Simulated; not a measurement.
# CH5ISi2: single points with varied inputs, part 2 of 2

Gaussian basis; the settings change from run to run.

**7. HSE06/STO-3G**

Set apart from the defaults: the search for lower states set to light.

The input, in.yaml:

```yaml
crystal:
  periodic: [false, false, false]
  atoms:
    - {symbol: I, position_ang: [-1.111433, -0.199974, -2.962550]}
    - {symbol: Si, position_ang: [-0.506801, 0.706040, -0.787772]}
    - {symbol: C, position_ang: [1.017687, -0.039851, 0.033183]}
    - {symbol: Si, position_ang: [-0.497852, -0.553536, 1.069206]}
    - {symbol: H, position_ang: [-0.602335, 2.183594, -0.794574]}
    - {symbol: H, position_ang: [1.726382, 0.657737, 0.476679]}
    - {symbol: H, position_ang: [1.530588, -0.842434, -0.493133]}
    - {symbol: H, position_ang: [-0.854988, -1.989171, 1.015622]}
    - {symbol: H, position_ang: [-0.612748, 0.031298, 2.426239]}
basis:
  gaussian: {orbitals: STO-3G}
hamiltonian: {xc: {name: HSE06}}
scf: {lower_state_search: light}
```

Command:

```
dft run in.yaml --threads 4 --pin off --events-out ev --progress --plain --max-ram 10444MiB
```

Standard output (excerpt; [...] marks lines left out):

```text
Functional definition: HSE06
  name "HSE06"
  cite "Heyd, Scuseria & Ernzerhof, J. Chem. Phys. 118, 8207 (2003) doi:10.1063/1.1564060"
  cite "Krukau, Vydrov, Izmaylov & Scuseria, J. Chem. Phys. 125, 224106 (2006) doi:10.1063/1.2404663"
  cite "Heyd & Scuseria, J. Chem. Phys. 120, 7274 (2004) doi:10.1063/1.1668634"
  cite "Ernzerhof & Perdew, J. Chem. Phys. 109, 3313 (1998) doi:10.1063/1.476928"
  cite "Perdew, Burke & Ernzerhof, Phys. Rev. Lett. 77, 3865 (1996) doi:10.1103/PhysRevLett.77.3865"
  parent pbe
[...]
  # The whole range is PBE's own exchange, as in plane waves. The composition of these papers is wPBEh.
[...]
618 factors; integrals over basis functions are off by at most 4.2e-5 eV
81 factors; integrals over basis functions are off by at most 2.0e-7 eV
[...]
mean field -203138.74438771 eV, -7465.2111638619 hartree, gradient 5.4e-5 eV, S^2 0.000000; 0 other end points of the search recorded, 0 dependent functions left out
reference -203138.74441034 eV, -7465.2111646935 hartree; 46, 46 occupied and 9, 9 virtual orbitals, 618 factors
Total energy: -203138.74441034 eV, -7465.2111646935 hartree
```

Run time: 0.7 s. Hardware: 4 threads of Arm Neoverse V2, shared host.

**8. HSE06/x2c-TZVPPall**

Options: atoms shaken by 0.03 Å, a grid of angular degree 11, finite nuclei, D3(BJ) dispersion.

The input, in.yaml:

```yaml
crystal:
  periodic: [false, false, false]
  atoms:
    - {symbol: I, position_ang: [-1.103019, -0.169016, -2.941213]}
    - {symbol: Si, position_ang: [-0.482086, 0.708391, -0.771274]}
    - {symbol: C, position_ang: [1.054899, -0.057627, 0.058274]}
    - {symbol: Si, position_ang: [-0.447261, -0.532866, 1.025991]}
    - {symbol: H, position_ang: [-0.565397, 2.187867, -0.759451]}
    - {symbol: H, position_ang: [1.704351, 0.651986, 0.521973]}
    - {symbol: H, position_ang: [1.547413, -0.829738, -0.522055]}
    - {symbol: H, position_ang: [-0.821502, -1.995865, 0.996426]}
    - {symbol: H, position_ang: [-0.644742, 0.059484, 2.444294]}
basis:
  gaussian: {orbitals: x2c-TZVPPall, final_grid: {core_spheres: 5, valence_spheres: 4, degree: 11}, nuclear_model: gaussian}
hamiltonian: {xc: {name: HSE06}, dispersion: d3bj}
```

Same command.

Standard output (excerpt; [...] marks lines left out):

```text
Functional definition: HSE06
  name "HSE06"
  cite "Heyd, Scuseria & Ernzerhof, J. Chem. Phys. 118, 8207 (2003) doi:10.1063/1.1564060"
  cite "Krukau, Vydrov, Izmaylov & Scuseria, J. Chem. Phys. 125, 224106 (2006) doi:10.1063/1.2404663"
  cite "Heyd & Scuseria, J. Chem. Phys. 120, 7274 (2004) doi:10.1063/1.1668634"
  cite "Ernzerhof & Perdew, J. Chem. Phys. 109, 3313 (1998) doi:10.1063/1.476928"
  cite "Perdew, Burke & Ernzerhof, Phys. Rev. Lett. 77, 3865 (1996) doi:10.1103/PhysRevLett.77.3865"
  parent pbe
[...]
  # The whole range is PBE's own exchange, as in plane waves. The composition of these papers is wPBEh.
[...]
1686 factors; their error is unknown
118 factors; integrals over basis functions are off by at most 4.9e-7 eV
[...]
mean field -210516.04840001 eV, -7736.3220857978 hartree, gradient 1.8e-5 eV, S^2 0.000000; 0 other end points of the search recorded, 0 dependent functions left out
reference -210516.04842378 eV, -7736.3220866714 hartree; 46, 46 occupied and 199, 199 virtual orbitals, 1686 factors
Total energy: -210516.26234606 eV, -7736.3299481700 hartree
Relativity: scalar
```

Wall time 3.9 s (4 threads of Arm Neoverse V2, shared host); peak memory 0.75 GiB.

**9. B2GP-PLYP/def2-SVP**

The input, in.yaml:

```yaml
crystal:
  periodic: [false, false, false]
  atoms:
    - {symbol: I, position_ang: [-1.111433, -0.199974, -2.962550]}
    - {symbol: Si, position_ang: [-0.506801, 0.706040, -0.787772]}
    - {symbol: C, position_ang: [1.017687, -0.039851, 0.033183]}
    - {symbol: Si, position_ang: [-0.497852, -0.553536, 1.069206]}
    - {symbol: H, position_ang: [-0.602335, 2.183594, -0.794574]}
    - {symbol: H, position_ang: [1.726382, 0.657737, 0.476679]}
    - {symbol: H, position_ang: [1.530588, -0.842434, -0.493133]}
    - {symbol: H, position_ang: [-0.854988, -1.989171, 1.015622]}
    - {symbol: H, position_ang: [-0.612748, 0.031298, 2.426239]}
basis:
  gaussian: {orbitals: def2-SVP}
hamiltonian: {xc: {name: B2GP-PLYP}}
output: {forces: true}
```

The command is unchanged.

Standard output (excerpt; [...] marks lines left out):

```text
Functional definition: B2GP-PLYP
  name "B2GP-PLYP"
  cite "Karton, Tarnopolsky, Lamère, Schatz & Martin, J. Phys. Chem. A 112, 12868 (2008) doi:10.1021/jp801805p"
  cite "Becke, Phys. Rev. A 38, 3098 (1988) doi:10.1103/PhysRevA.38.3098"
  cite "Lee, Yang & Parr, Phys. Rev. B 37, 785 (1988) doi:10.1103/PhysRevB.37.785"
[...]
1072 factors; integrals over basis functions are off by at most 1.1e-3 eV
[...]
mean field -24942.66150050 eV, -916.6259034001 hartree, gradient 2.1e-6 eV, S^2 0.000000; 0 other end points of the search recorded, 0 dependent functions left out
15 core orbitals not correlated: weight in the atoms' cores, before any rotation towards them, 1.000 or more for the frozen orbitals, at most 0.000 for the correlated occupied ones
reference -24942.66162757 eV, -916.6259080698 hartree; 17, 17 occupied and 69, 69 virtual orbitals, 1072 factors
second order -14.36121942 eV of doubles, -0.00000000 eV of singles
[...]
Total energy: -24947.83166656 eV, -916.8159034982 hartree
Atom 0 at    -1.111433    -0.199974    -2.962550 Å, force    -0.070734    -0.096707    -0.222881 eV/Å
Atom 1 at    -0.506801     0.706040    -0.787772 Å, force    -0.076053     0.352151    -0.042917 eV/Å
Atom 2 at     1.017687    -0.039851     0.033183 Å, force    -0.043847    -0.003372     0.014372 eV/Å
Atom 3 at    -0.497852    -0.553536     1.069206 Å, force    -0.142239    -0.195278     0.327687 eV/Å
Atom 4 at    -0.602335     2.183594    -0.794574 Å, force    -0.006331    -0.070581     0.013169 eV/Å
Atom 5 at     1.726382     0.657737     0.476679 Å, force     0.189267     0.169923     0.108282 eV/Å
Atom 6 at     1.530588    -0.842434    -0.493133 Å, force     0.146875    -0.196874    -0.131967 eV/Å
Atom 7 at    -0.854988    -1.989171     1.015622 Å, force     0.005284     0.062296    -0.001935 eV/Å
Atom 8 at    -0.612748     0.031298     2.426239 Å, force    -0.002221    -0.021557    -0.063811 eV/Å
Dipole moment:     0.138888     0.033013     0.263689 e Å
```

Wall time 4 s (4 threads of Arm Neoverse V2, shared host).

Largest force 0.407 eV/Å, dipole 1.44 D.

**10. LC-wPBE/def2-TZVPD**

Options: charge +1, multiplicity 2, restricted open-shell orbitals, the search for lower states set to off.

Changes to in.yaml since step 9:

```diff
@@ -13,4 +13,6 @@
 basis:
-  gaussian: {orbitals: def2-SVP}
-hamiltonian: {xc: {name: B2GP-PLYP}}
-output: {forces: true}
+  gaussian: {orbitals: def2-TZVPD}
+total_charge: 1
+magnetization: {spin_polarized: false, initial_magnetization: 1}
+hamiltonian: {xc: {name: LC-wPBE}}
+scf: {lower_state_search: off}
```

Launched as before.

Standard output (excerpt; [...] marks lines left out):

```text
Functional definition: LC-wPBE
  name "LC-wPBE"
  cite "Vydrov & Scuseria, J. Chem. Phys. 125, 234109 (2006) doi:10.1063/1.2409292"
  cite "Heyd & Scuseria, J. Chem. Phys. 120, 7274 (2004) doi:10.1063/1.1668634"
  cite "Ernzerhof & Perdew, J. Chem. Phys. 109, 3313 (1998) doi:10.1063/1.476928"
  cite "Perdew, Burke & Ernzerhof, Phys. Rev. Lett. 77, 3865 (1996) doi:10.1103/PhysRevLett.77.3865"
  parent pbe
[...]
1393 factors; their error is unknown
642 factors; integrals over basis functions are off by at most 3.4e-5 eV
[...]
mean field -24962.24836934 eV, -917.3457075536 hartree, gradient 9.3e-6 eV, S^2 0.750000; 0 other end points of the search recorded, 0 dependent functions left out
reference -24962.24836935 eV, -917.3457075538 hartree; 32, 31 occupied and 195, 196 virtual orbitals, 1393 factors
Total energy: -24962.24836935 eV, -917.3457075538 hartree
Checks for a lower state left out: stability, starts, cluster_reference, orbital_swaps, neighbouring_geometries, increment
```

It took 4 s on 4 threads of Arm Neoverse V2, shared host; peak memory 0.5 GiB.

**11. The runs in one table**

```
               level  charge  multiplicity  geometry  functions  energy (eV)   time
wB97M-V/ANO-RCC-VTZP       0             1    shaken        236  -210518.774   38 s
  r2SCAN50/def2-TZVP       0             1    shaken        185   -24974.588  4.2 s
     PBE/def2-mTZVPP       0             1   relaxed        134   -24962.794  1.4 s
   PBEsol/def2-TZVPD       0             1   relaxed        227   -24924.033   17 s
  BHLYP/ANO-RCC-VTZP       0             3   relaxed        236  -210529.554   41 s
        HSE06/STO-3G       0             1   relaxed         55  -203138.744  0.7 s
  HSE06/x2c-TZVPPall       0             1    shaken        245  -210516.262  3.9 s
  B2GP-PLYP/def2-SVP       0             1   relaxed        101   -24947.832    4 s
  LC-wPBE/def2-TZVPD       1             2   relaxed        227   -24962.248    4 s
```

**12. Outcome**

What follows sums up all 2 parts.

| quantity | value |
| --- | --- |
| runs | 9 |
| quickest | HSE06/STO-3G, 0.7 s |
| slowest | BHLYP/ANO-RCC-VTZP, 41 s |
| spread of total energies, same state and geometry | 178214.7 eV |
| dipole, same state and geometry | 1.35 to 1.44 D |

**Reading.** Run time spans a factor of 59, from HSE06/STO-3G to BHLYP/ANO-RCC-VTZP. The jobs differ in tasks and options as well as level. Total energies at one charge and spin differ by 178215 eV between levels, so only differences within one level mean anything. At the PBE0-D4/def2-TZVP geometry and in the same state, the sound runs without point charges leave forces up to 0.44 eV/Å (PBE/def2-mTZVPP), against 1.8 eV/Å where the atoms were moved. At that geometry and state the dipole changes by 7 % between the lowest and highest value.
